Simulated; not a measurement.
# ClF2GeI: a spread of methods and bases

Aim: run ClF2GeI under a spread of inputs, and see what each costs and gives.

The runs use an electronic-structure code, Gaussian basis; the settings change from run to run.

### Step 1. The relaxed structure

The structure was relaxed beforehand with PBE0-D4 in a triple-zeta def2 set. I takes a core potential in def2 sets; no spin-orbit term is included.

SMILES `[F][Ge]([F])([Cl])[I]`, 5 atoms, charge 0, spin multiplicity 1.

Atoms are counted from 1 here; the program's logs count them from 0.

Bond lengths: F1–Ge2 1.711 Å, Ge2–F3 1.711 Å, Ge2–Cl4 2.107 Å, Ge2–I5 2.454 Å. Angles: F1–Ge2–F3 105.2°, F1–Ge2–Cl4 108.0°, F1–Ge2–I5 110.3°, F3–Ge2–Cl4 108.0°, F3–Ge2–I5 110.3°, Cl4–Ge2–I5 114.6°.

As a file:

| atom | x (Å) | y (Å) | z (Å) |
| --- | --- | --- | --- |
| F1 | 1.3254 | -1.0910 | 0.4510 |
| Ge2 | 0.0049 | -0.0783 | 0.0538 |
| F3 | -0.8621 | 0.1228 | 1.5149 |
| Cl4 | -1.2304 | -1.1186 | -1.2991 |
| I5 | 0.8120 | 2.0913 | -0.7622 |

### Step 2. r2SCANh/def2-SVP

This run has coordinates scaled by 1.05, a grid of angular degree 23, D3(BJ) with three-body dispersion.

in.yaml

```yaml
crystal:
  periodic: [false, false, false]
  atoms:
    - {symbol: F, position_ang: [1.391661, -1.145527, 0.473580]}
    - {symbol: Ge, position_ang: [0.005146, -0.082174, 0.056489]}
    - {symbol: F, position_ang: [-0.905242, 0.128945, 1.590675]}
    - {symbol: Cl, position_ang: [-1.291904, -1.174532, -1.364046]}
    - {symbol: I, position_ang: [0.852628, 2.195903, -0.800273]}
basis:
  gaussian: {orbitals: def2-SVP, final_grid: {core_spheres: 8, valence_spheres: 7, degree: 23}}
hamiltonian: {xc: {name: r2SCANh}, dispersion: d3bjatm}
output: {forces: true}
```

The run is started by

```sh
dft run in.yaml --threads 4 --pin off --events-out ev --progress --plain --max-ram 10444MiB
```

Output:

```text
Functional definition: r2SCANh
  name "r2SCANh"
  cite "Bursch, Neugebauer, Ehlert & Grimme, J. Chem. Phys. 156, 134105 (2022) doi:10.1063/5.0086040"
  cite "Furness, Kaplan, Ning, Perdew & Sun, J. Phys. Chem. Lett. 11, 8208 (2020) doi:10.1021/acs.jpclett.0c02405"
  cite "Furness, Kaplan, Ning, Perdew & Sun, J. Phys. Chem. Lett. 11, 9248 (2020) doi:10.1021/acs.jpclett.0c03077"
  parent r2scan
  parameter a = 0.1
  parameter k0 = 0.174
  parameter k1 = 0.065
  parameter a1 = 4.9479
  exchange = (1 - a)*r2scan_x(k0 = k0, k1 = k1, a1 = a1) + a*exact_x
  correlation = r2scan_c
1057 factors; integrals over basis functions are off by at most 4.4e-4 eV
mean field evaluation 1: about -82559.4361 eV, gradient 4.7e1 eV
mean field evaluation 2: about -82544.9866 eV, gradient 1.1e2 eV
mean field evaluation 4: about -82563.0479 eV, gradient 4.6e0 eV
mean field evaluation 8: about -82563.1138 eV, gradient 2.0e-1 eV
mean field evaluation 16: about -82563.1140 eV, gradient 6.1e-5 eV
mean field -82563.11396277 eV, -3034.1384748433 hartree, gradient 6.1e-5 eV, S^2 0.000000; 0 other end points of the search recorded, 0 dependent functions left out
the calculation of the forces begins
reference -82563.11397009 eV, -3034.1384751122 hartree; 46, 46 occupied and 58, 58 virtual orbitals, 1057 factors
Total energy: -82563.15878496 eV, -3034.1401220283 hartree
Atom 0 at     1.391661    -1.145527     0.473580 Å, force    -1.712052     1.303530    -0.506405 eV/Å
Atom 1 at     0.005146    -0.082174     0.056489 Å, force     0.116307    -0.639679     0.968761 eV/Å
Atom 2 at    -0.905242     0.128945     1.590675 Å, force     1.122783    -0.269301    -1.885087 eV/Å
Atom 3 at    -1.291904    -1.174532    -1.364046 Å, force     0.912599     0.773601     0.993690 eV/Å
Atom 4 at     0.852628     2.195903    -0.800273 Å, force    -0.439637    -1.168152     0.429041 eV/Å
Dipole moment:     0.041471     0.338936    -0.301427 e Å
```

Run time: 0.85 s. Hardware: 4 threads of AMD EPYC 9R45, shared host.

Largest force 2.211 eV/Å, dipole 2.19 D.

### Step 3. r2SCAN0/def2-SVP

Options: density fitting with def2-universal-jkfit.

in.yaml

```yaml
crystal:
  periodic: [false, false, false]
  atoms:
    - {symbol: F, position_ang: [1.325391, -1.090978, 0.451028]}
    - {symbol: Ge, position_ang: [0.004901, -0.078261, 0.053799]}
    - {symbol: F, position_ang: [-0.862135, 0.122805, 1.514929]}
    - {symbol: Cl, position_ang: [-1.230384, -1.118601, -1.299091]}
    - {symbol: I, position_ang: [0.812027, 2.091336, -0.762164]}
basis:
  gaussian: {orbitals: def2-SVP, fitting: {mean_field: def2-universal-jkfit}}
hamiltonian: {xc: {name: r2SCAN0}}
```

Same command.

Output:

```text
Functional definition: r2SCAN0
  name "r2SCAN0"
  cite "Bursch, Neugebauer, Ehlert & Grimme, J. Chem. Phys. 156, 134105 (2022) doi:10.1063/5.0086040"
  cite "Furness, Kaplan, Ning, Perdew & Sun, J. Phys. Chem. Lett. 11, 8208 (2020) doi:10.1021/acs.jpclett.0c02405"
  cite "Furness, Kaplan, Ning, Perdew & Sun, J. Phys. Chem. Lett. 11, 9248 (2020) doi:10.1021/acs.jpclett.0c03077"
  parent r2scan
  parameter a = 0.25
  parameter k0 = 0.174
  parameter k1 = 0.065
  parameter a1 = 4.9479
  exchange = (1 - a)*r2scan_x(k0 = k0, k1 = k1, a1 = a1) + a*exact_x
  correlation = r2scan_c
766 factors; integrals over basis functions are off by at most 8.6e-2 eV
mean field evaluation 1: about -82559.1942 eV, gradient 4.3e1 eV
mean field evaluation 2: about -82554.7082 eV, gradient 7.0e1 eV
mean field evaluation 4: about -82562.2326 eV, gradient 1.5e0 eV
mean field evaluation 8: about -82562.2405 eV, gradient 2.0e-2 eV
mean field -82562.24054872 eV, -3034.1063774689 hartree, gradient 4.2e-5 eV, S^2 0.000000; 0 other end points of the search recorded, 0 dependent functions left out
reference -82562.24055462 eV, -3034.1063776856 hartree; 46, 46 occupied and 58, 58 virtual orbitals, 766 factors
Total energy: -82562.24055462 eV, -3034.1063776856 hartree
```

It took 0.8 s on 4 threads of AMD EPYC 9R45, shared host.

### Step 4. HF/def2-mTZVP

Set apart from the defaults: the search for lower states set to off.

in.yaml, as its differences from that of step 3:

```diff
@@ -9,3 +9,4 @@
 basis:
-  gaussian: {orbitals: def2-SVP, fitting: {mean_field: def2-universal-jkfit}}
-hamiltonian: {xc: {name: r2SCAN0}}
+  gaussian: {orbitals: def2-mTZVP}
+hamiltonian: {xc: {name: HF}}
+scf: {lower_state_search: off}
```

Same command.

Output:

```text
Functional definition: HF
  name "HF"
  cite "Fock, Z. Phys. 61, 126 (1930) doi:10.1007/BF01340294"
  parent pbe
  exchange = exact_x
  correlation = 0
these checks for a lower state are left out or cut short: stability, starts, cluster_reference, orbital_swaps, neighbouring_geometries, increment
1149 factors; integrals over basis functions are off by at most 9.5e-4 eV
mean field evaluation 1: about -82462.9368 eV, gradient 4.1e1 eV
mean field evaluation 2: about -82462.9486 eV, gradient 4.1e1 eV
mean field evaluation 4: about -82465.9813 eV, gradient 2.4e0 eV
mean field evaluation 8: about -82466.0041 eV, gradient 2.1e-1 eV
mean field -82466.00429005 eV, -3030.5697601938 hartree, gradient 2.9e-6 eV, S^2 0.000000; 0 other end points of the search recorded, 0 dependent functions left out
reference -82466.00429005 eV, -3030.5697601938 hartree; 46, 46 occupied and 86, 86 virtual orbitals, 1149 factors
Total energy: -82466.00429005 eV, -3030.5697601938 hartree
Checks for a lower state left out: stability, starts, cluster_reference, orbital_swaps, neighbouring_geometries, increment
```

It took 0.45 s on 4 threads of AMD EPYC 9R45, shared host.

### Step 5. CAM-B3LYP/def2-TZVPP

Set apart from the defaults: atoms shaken by 0.08 Å.

in.yaml

```yaml
crystal:
  periodic: [false, false, false]
  atoms:
    - {symbol: F, position_ang: [1.370196, -1.136110, 0.452896]}
    - {symbol: Ge, position_ang: [-0.056532, -0.055736, 0.225194]}
    - {symbol: F, position_ang: [-0.762677, -0.040083, 1.445558]}
    - {symbol: Cl, position_ang: [-1.391078, -1.144361, -1.205200]}
    - {symbol: I, position_ang: [0.725725, 1.978237, -0.698218]}
basis:
  gaussian: {orbitals: def2-TZVPP}
hamiltonian: {xc: {name: CAM-B3LYP}}
output: {forces: true}
```

Launched as before.

Output:

```text
Functional definition: CAM-B3LYP
  name "CAM-B3LYP"
  cite "Yanai, Tew & Handy, Chem. Phys. Lett. 393, 51 (2004) doi:10.1016/j.cplett.2004.06.011"
  cite "Iikura, Tsuneda, Yanai & Hirao, J. Chem. Phys. 115, 3540 (2001) doi:10.1063/1.1383587"
  cite "Becke, Phys. Rev. A 38, 3098 (1988) doi:10.1103/PhysRevA.38.3098"
  cite "Lee, Yang & Parr, Phys. Rev. B 37, 785 (1988) doi:10.1103/PhysRevB.37.785"
  cite "Vosko, Wilk & Nusair, Can. J. Phys. 58, 1200 (1980) doi:10.1139/p80-159"
  parameter alpha = 0.19
  parameter beta = 0.46
  parameter omega = 0.33/bohr
  parameter ac = 0.81
  # Exact exchange under (alpha + beta erf(omega r))/r, Becke's under what is left of 1/r.
  exchange = (1 - alpha - beta)*b88_x + beta*b88_x_sr(omega) + alpha*exact_x + beta*exact_x_lr(omega)
  correlation = (1 - ac)*vwn5_c + ac*lyp_c
1425 factors; their error is unknown
259 factors; integrals over basis functions are off by at most 1.0e-4 eV
mean field evaluation 1: about -82578.1268 eV, gradient 5.5e1 eV
mean field evaluation 2: about -82574.2471 eV, gradient 8.1e1 eV
mean field evaluation 4: about -82582.2761 eV, gradient 2.3e0 eV
mean field evaluation 8: about -82582.2833 eV, gradient 3.3e-2 eV
mean field evaluation 16: about -82582.7286 eV, gradient 2.9e-4 eV
mean field -82582.72861450 eV, -3034.8592999988 hartree, gradient 2.1e-5 eV, S^2 0.000000; 0 other end points of the search recorded, 0 dependent functions left out
the calculation of the forces begins
reference -82582.72872706 eV, -3034.8593041354 hartree; 46, 46 occupied and 156, 156 virtual orbitals, 1425 factors
Total energy: -82582.72872706 eV, -3034.8593041354 hartree
Atom 0 at     1.370196    -1.136110     0.452896 Å, force    -1.527860     1.172349    -0.164546 eV/Å
Atom 1 at    -0.056532    -0.055736     0.225194 Å, force    11.342733    -3.593112   -19.995463 eV/Å
Atom 2 at    -0.762677    -0.040083     1.445558 Å, force   -11.166986     0.448862    19.766246 eV/Å
Atom 3 at    -1.391078    -1.144361    -1.205200 Å, force     0.895970     0.694406     0.847461 eV/Å
Atom 4 at     0.725725     1.978237    -0.698218 Å, force     0.456143     1.277494    -0.453698 eV/Å
Dipole moment:    -0.039793     0.588423     0.064818 e Å
```

Run time: 2 s. Hardware: 4 threads of AMD EPYC 9R45, shared host; peak memory 0.79 GiB.

Largest force 23.268 eV/Å, dipole 2.85 D.

### Step 6. BLYP/def2-SVPD

Set apart from the defaults: atoms shaken by 0.08 Å, a grid of angular degree 23.

in.yaml

```yaml
crystal:
  periodic: [false, false, false]
  atoms:
    - {symbol: F, position_ang: [1.269317, -0.985684, 0.291015]}
    - {symbol: Ge, position_ang: [0.056831, -0.156464, -0.031626]}
    - {symbol: F, position_ang: [-0.941257, -0.003283, 1.554545]}
    - {symbol: Cl, position_ang: [-1.249273, -1.119668, -1.355267]}
    - {symbol: I, position_ang: [0.666844, 2.133814, -0.741941]}
basis:
  gaussian: {orbitals: def2-SVPD, final_grid: {core_spheres: 8, valence_spheres: 7, degree: 23}}
hamiltonian: {xc: {name: BLYP}}
output: {forces: true}
```

Launched as before.

Output:

```text
Functional definition: BLYP
  name "BLYP"
  cite "Becke, Phys. Rev. A 38, 3098 (1988) doi:10.1103/PhysRevA.38.3098"
  cite "Lee, Yang & Parr, Phys. Rev. B 37, 785 (1988) doi:10.1103/PhysRevB.37.785"
  parameter beta = 0.0042
  parameter a = 0.04918
  parameter b = 0.132
  parameter c = 0.2533
  parameter d = 0.349
  exchange = b88_x(beta = beta)
  correlation = lyp_c(a = a, b = b, c = c, d = d)
1436 factors; their error is unknown
mean field evaluation 1: about -82557.6498 eV, gradient 6.0e1 eV
mean field evaluation 2: about -82511.6309 eV, gradient 1.8e2 eV
mean field evaluation 4: about -82562.8752 eV, gradient 1.2e1 eV
mean field evaluation 8: about -82563.1046 eV, gradient 8.1e-2 eV
mean field evaluation 16: about -82563.0585 eV, gradient 3.6e-5 eV
mean field -82563.05849389 eV, -3034.1364363993 hartree, gradient 3.6e-5 eV, S^2 0.000000; 0 other end points of the search recorded, 0 dependent functions left out
the calculation of the forces begins
reference -82563.05884619 eV, -3034.1364493462 hartree; 46, 46 occupied and 100, 100 virtual orbitals, 1436 factors
Total energy: -82563.05884619 eV, -3034.1364493462 hartree
Atom 0 at     1.269317    -0.985684     0.291015 Å, force    10.685063    -7.475155     2.917091 eV/Å
Atom 1 at     0.056831    -0.156464    -0.031626 Å, force   -11.140233     7.851396    -0.292694 eV/Å
Atom 2 at    -0.941257    -0.003283     1.554545 Å, force     1.101228    -0.206042    -1.494433 eV/Å
Atom 3 at    -1.249273    -1.119668    -1.355267 Å, force    -0.832934    -0.783040    -0.952305 eV/Å
Atom 4 at     0.666844     2.133814    -0.741941 Å, force     0.186875     0.612841    -0.177659 eV/Å
Dipole moment:     0.254247     0.164153    -0.374936 e Å
```

Run time: 0.6 s. Hardware: 4 threads of AMD EPYC 9R45, shared host.

Largest force 13.632 eV/Å, dipole 2.31 D.

### Step 7. RPA/def2-TZVPP

Options: the search for lower states set to full.

in.yaml

```yaml
crystal:
  periodic: [false, false, false]
  atoms:
    - {symbol: F, position_ang: [1.325391, -1.090978, 0.451028]}
    - {symbol: Ge, position_ang: [0.004901, -0.078261, 0.053799]}
    - {symbol: F, position_ang: [-0.862135, 0.122805, 1.514929]}
    - {symbol: Cl, position_ang: [-1.230384, -1.118601, -1.299091]}
    - {symbol: I, position_ang: [0.812027, 2.091336, -0.762164]}
basis:
  gaussian: {orbitals: def2-TZVPP}
hamiltonian: {xc: {name: HF}}
correlation: {method: rpa}
scf: {lower_state_search: full}
```

Same command.

Output:

```text
Functional definition: HF
  name "HF"
  cite "Fock, Z. Phys. 61, 126 (1930) doi:10.1007/BF01340294"
  parent pbe
  exchange = exact_x
  correlation = 0
1469 factors; integrals over basis functions are off by at most 8.3e-4 eV
mean field evaluation 1: about -82465.7718 eV, gradient 4.2e1 eV
mean field evaluation 2: about -82465.9097 eV, gradient 4.2e1 eV
mean field evaluation 4: about -82468.9893 eV, gradient 2.6e0 eV
mean field evaluation 8: about -82469.0263 eV, gradient 3.3e-1 eV
mean field evaluation 16: about -82469.0267 eV, gradient 9.2e-7 eV
mean field -82469.02667558 eV, -3030.6808308134 hartree, gradient 9.2e-7 eV, S^2 0.000000; 0 other end points of the search recorded, 0 dependent functions left out
20 core orbitals not correlated: weight in the atoms' cores, before any rotation towards them, 1.000 or more for the frozen orbitals, at most 0.000 for the correlated occupied ones
reference -82469.02667558 eV, -3030.6808308134 hartree; 26, 26 occupied and 156, 156 virtual orbitals, 1469 factors
Total energy: -82510.10048030 eV, -3032.1902652961 hartree
```

Wall time 1.9 s (4 threads of AMD EPYC 9R45, shared host); peak memory 0.57 GiB.

### Step 8. PBE/def2-TZVPP

Options: a point charge of 1.00 e beside it.

in.yaml, as its differences from that of step 7:

```diff
@@ -9,5 +9,4 @@
 basis:
-  gaussian: {orbitals: def2-TZVPP}
-hamiltonian: {xc: {name: HF}}
-correlation: {method: rpa}
-scf: {lower_state_search: full}
+  gaussian: {orbitals: def2-TZVPP, point_charges: [{charge: 1.00, position_ang: [5.930, 0.215, 0.652]}]}
+hamiltonian: {xc: {name: PBE}}
+output: {forces: true}
```

The command is unchanged.

Output:

```text
Functional definition: PBE
  name "PBE"
  cite "Perdew, Burke & Ernzerhof, Phys. Rev. Lett. 77, 3865 (1996) doi:10.1103/PhysRevLett.77.3865"
  parent pbe
  parameter kappa = 0.804
  parameter beta = 0.06672455060314922
  exchange = pbe_x(kappa = kappa, mu = beta*pi^2/3)
  correlation = pbe_c(beta = beta)
1331 factors; their error is unknown
mean field evaluation 1: about -82559.6266 eV, gradient 5.8e1 eV
mean field evaluation 2: about -82531.6173 eV, gradient 1.5e2 eV
mean field evaluation 4: about -82563.9945 eV, gradient 6.7e0 eV
mean field evaluation 8: about -82564.0582 eV, gradient 8.1e-2 eV
mean field evaluation 16: about -82564.0315 eV, gradient 2.8e-4 eV
mean field -82564.03153288 eV, -3034.1721949227 hartree, gradient 3.0e-5 eV, S^2 0.000000; 0 other end points of the search recorded, 0 dependent functions left out
the calculation of the forces begins
reference -82564.03156561 eV, -3034.1721961254 hartree; 46, 46 occupied and 156, 156 virtual orbitals, 1331 factors
Total energy: -82564.03156561 eV, -3034.1721961254 hartree
Atom 0 at     1.325391    -1.090978     0.451028 Å, force     0.990060    -0.552576     0.268334 eV/Å
Atom 1 at     0.004901    -0.078261     0.053799 Å, force    -0.756442     0.211111    -0.547121 eV/Å
Atom 2 at    -0.862135     0.122805     1.514929 Å, force    -0.248470     0.110087     0.617428 eV/Å
Atom 3 at    -1.230384    -1.118601    -1.299091 Å, force    -0.134026    -0.145322    -0.213148 eV/Å
Atom 4 at     0.812027     2.091336    -0.762164 Å, force     0.205090     0.404667    -0.131271 eV/Å
Dipole moment:    -0.207842     0.289192    -0.325367 e Å
```

Run time: 0.85 s. Hardware: 4 threads of AMD EPYC 9R45, shared host.

Largest force 1.165 eV/Å, dipole 2.32 D.

### Step 9. r2SCAN50/x2c-TZVPPall

Set apart from the defaults: atoms shaken by 0.08 Å, D4 dispersion.

in.yaml

```yaml
crystal:
  periodic: [false, false, false]
  atoms:
    - {symbol: F, position_ang: [1.385348, -1.206711, 0.545646]}
    - {symbol: Ge, position_ang: [0.045834, -0.218069, -0.081090]}
    - {symbol: F, position_ang: [-0.818056, 0.187576, 1.557774]}
    - {symbol: Cl, position_ang: [-1.181295, -1.160189, -1.286252]}
    - {symbol: I, position_ang: [0.738738, 2.046675, -0.688910]}
basis:
  gaussian: {orbitals: x2c-TZVPPall}
hamiltonian: {xc: {name: r2SCAN50}, dispersion: d4}
```

The command is unchanged.

Output:

```text
Functional definition: r2SCAN50
  name "r2SCAN50"
  cite "Bursch, Neugebauer, Ehlert & Grimme, J. Chem. Phys. 156, 134105 (2022) doi:10.1063/5.0086040"
  cite "Furness, Kaplan, Ning, Perdew & Sun, J. Phys. Chem. Lett. 11, 8208 (2020) doi:10.1021/acs.jpclett.0c02405"
  cite "Furness, Kaplan, Ning, Perdew & Sun, J. Phys. Chem. Lett. 11, 9248 (2020) doi:10.1021/acs.jpclett.0c03077"
  parent r2scan
  parameter a = 0.5
  parameter k0 = 0.174
  parameter k1 = 0.065
  parameter a1 = 4.9479
  exchange = (1 - a)*r2scan_x(k0 = k0, k1 = k1, a1 = a1) + a*exact_x
  correlation = r2scan_c
1811 factors; their error is unknown
mean field evaluation 1: about -268735.8318 eV, gradient 4.8e1 eV
mean field evaluation 2: about -268732.7477 eV, gradient 7.0e1 eV
mean field evaluation 4: about -268739.5256 eV, gradient 1.9e0 eV
mean field evaluation 8: about -268739.5284 eV, gradient 3.8e-2 eV
mean field evaluation 16: about -268740.4271 eV, gradient 2.0e-4 eV
mean field -268740.42708024 eV, -9876.0285363950 hartree, gradient 1.9e-5 eV, S^2 0.000000; 0 other end points of the search recorded, 0 dependent functions left out
reference -268740.42708473 eV, -9876.0285365597 hartree; 60, 60 occupied and 152, 152 virtual orbitals, 1811 factors
Total energy: -268740.48555457 eV, -9876.0306852869 hartree
Relativity: scalar
```

Wall time 2.5 s (4 threads of AMD EPYC 9R45, shared host); peak memory 0.78 GiB.

### Step 10. SPW92/def2-TZVPD

This run has charge -1, multiplicity 2, restricted open-shell orbitals, a grid of angular degree 47, high accuracy.

in.yaml

```yaml
crystal:
  periodic: [false, false, false]
  atoms:
    - {symbol: F, position_ang: [1.325391, -1.090978, 0.451028]}
    - {symbol: Ge, position_ang: [0.004901, -0.078261, 0.053799]}
    - {symbol: F, position_ang: [-0.862135, 0.122805, 1.514929]}
    - {symbol: Cl, position_ang: [-1.230384, -1.118601, -1.299091]}
    - {symbol: I, position_ang: [0.812027, 2.091336, -0.762164]}
basis:
  gaussian: {orbitals: def2-TZVPD, final_grid: {core_spheres: 20, valence_spheres: 16, degree: 47}}
total_charge: -1
magnetization: {spin_polarized: false, initial_magnetization: 1}
hamiltonian: {xc: {name: SPW92}}
accuracy: high
output: {forces: true}
```

Same command.

Output:

```text
Functional definition: SPW92
  name "SPW92"
  cite "Dirac, Proc. Camb. Phil. Soc. 26, 376 (1930) doi:10.1017/S0305004100016108"
  cite "Slater, Phys. Rev. 81, 385 (1951) doi:10.1103/PhysRev.81.385"
  cite "Perdew & Wang, Phys. Rev. B 45, 13244 (1992) doi:10.1103/PhysRevB.45.13244"
  exchange = slater_x
  correlation = pw_c
3774 factors; integrals over basis functions are off by at most 5.3e-9 eV
mean field evaluation 1: about -82410.8800 eV, gradient 3.5e1 eV
mean field evaluation 2: about -82410.8788 eV, gradient 3.5e1 eV
mean field evaluation 4: about -82412.3330 eV, gradient 9.1e0 eV
mean field evaluation 8: about -82412.4810 eV, gradient 2.8e-1 eV
mean field evaluation 16: about -82412.4810 eV, gradient 2.1e-4 eV
mean field evaluation 32: about -82290.9541 eV, gradient 2.5e2 eV
mean field -82412.48099779 eV, -3028.6028154828 hartree, gradient 5.6e-8 eV, S^2 0.750000; 4 other end points of the search recorded, 0 dependent functions left out
the calculation of the forces begins
reference -82412.48100218 eV, -3028.6028156441 hartree; 47, 46 occupied and 192, 193 virtual orbitals, 3774 factors
Total energy: -82412.48100218 eV, -3028.6028156441 hartree
Atom 0 at     1.325391    -1.090978     0.451028 Å, force     1.400422    -1.390984     0.676477 eV/Å
Atom 1 at     0.004901    -0.078261     0.053799 Å, force     0.125619     0.386427    -0.182414 eV/Å
Atom 2 at    -0.862135     0.122805     1.514929 Å, force    -0.986518    -0.066480     1.837444 eV/Å
Atom 3 at    -1.230384    -1.118601    -1.299091 Å, force    -1.532668    -1.492018    -1.449115 eV/Å
Atom 4 at     0.812027     2.091336    -0.762164 Å, force     0.993146     2.563055    -0.882392 eV/Å
Dipole moment:     0.036983     0.057108     0.010890 e Å
```

Run time: 7 s. Hardware: 4 threads of AMD EPYC 9R45, shared host; peak memory 1.5 GiB.

Largest force 2.887 eV/Å.

### Step 11. All runs side by side

| level | charge | multiplicity | geometry | functions | energy (eV) | time |
| --- | --- | --- | --- | --- | --- | --- |
| r2SCANh/def2-SVP | 0 | 1 | scaled | 104 | -82563.159 | 0.85 s |
| r2SCAN0/def2-SVP | 0 | 1 | relaxed | 104 | -82562.241 | 0.8 s |
| HF/def2-mTZVP | 0 | 1 | relaxed | 132 | -82466.004 | 0.45 s |
| CAM-B3LYP/def2-TZVPP | 0 | 1 | shaken | 202 | -82582.729 | 2 s |
| BLYP/def2-SVPD | 0 | 1 | shaken | 146 | -82563.059 | 0.6 s |
| RPA/def2-TZVPP | 0 | 1 | relaxed | 202 | -82510.100 | 1.9 s |
| PBE/def2-TZVPP | 0 | 1 | relaxed, point charge | 202 | -82564.032 | 0.85 s |
| r2SCAN50/x2c-TZVPPall | 0 | 1 | shaken | 212 | -268740.486 | 2.5 s |
| SPW92/def2-TZVPD | -1 | 2 | relaxed | 239 | -82412.481 | 7 s |

### Step 12. Summary of results

```
                                         quantity                  value
                                             runs                      9
                                         quickest  HF/def2-mTZVP, 0.45 s
                                          slowest  SPW92/def2-TZVPD, 7 s
spread of total energies, same state and geometry                96.2 eV
```

SPW92/def2-TZVPD took 16 times as long as HF/def2-mTZVP. The jobs differ in tasks and options as well as level. 
